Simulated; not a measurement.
input.yaml

```yaml
crystal:
  lattice:
    - [0.0, 3.937, 3.937]
    - [3.937, 0.0, 3.937]
    - [3.937, 3.937, 0.0]
  atoms:
    - { symbol: Mg, position: [0.0, 0.0, 0.0] }
    - { symbol: O, position: [0.25, 0.25, 0.25] }
    - { symbol: Mg, position: [0.0, 0.0, 0.5] }
    - { symbol: O, position: [0.25, 0.25, 0.75] }
    - { symbol: Mg, position: [0.0, 0.5, 0.0] }
    - { symbol: O, position: [0.25, 0.75, 0.25] }
    - { symbol: Mg, position: [0.0, 0.5, 0.5] }
    - { symbol: O, position: [0.25, 0.75, 0.75] }
    - { symbol: Mg, position: [0.5, 0.0, 0.0] }
    - { symbol: O, position: [0.75, 0.25, 0.25] }
    - { symbol: Mg, position: [0.5, 0.0, 0.5] }
    - { symbol: O, position: [0.75, 0.25, 0.75] }
    - { symbol: Mg, position: [0.5, 0.5, 0.0] }
    - { symbol: O, position: [0.75, 0.75, 0.25] }
    - { symbol: Mg, position: [0.5, 0.5, 0.5] }
    - { symbol: O, position: [0.75, 0.75, 0.75] }
    - { symbol: Au, position: [0.1172827, 0.6211569, 0.635565], spin: 1.0 }
magnetization:
  spin_polarized: true
basis:
  ecutwfc: 420.0
kpoints:
  mp_grid: { grid: [2, 2, 2] }
hamiltonian:
  xc: lda
  pseudopotentials: { kind: paw, paw: { folder: soft_1 } }
scf:
  occupations: { method: fermi_dirac, width: 0.05 }
  lower_state_search: "off"
relax:
  f_tol: 0.08
  max_steps: 25
  adjacent_minimum: "off"
output:
  write_density: true
  write_potential: true
  elf: true
  volumetric_format: npy
```

Run as:

```bash
$ dft run input.yaml --threads 2 --pin off --max-ram 5120MiB --backend cpu --events-out ev --progress --plain --runs-dir out
```

Hardware: 2 threads of Intel(R) Xeon(R) Platinum 8175M CPU @ 2.50GHz (Skylake/Cascade Lake), on a shared host.

Task: Roughly how long does this run take, and how much memory?

Result: 2.6 min, with a peak of 0.56 GiB, for 24 ionic steps.
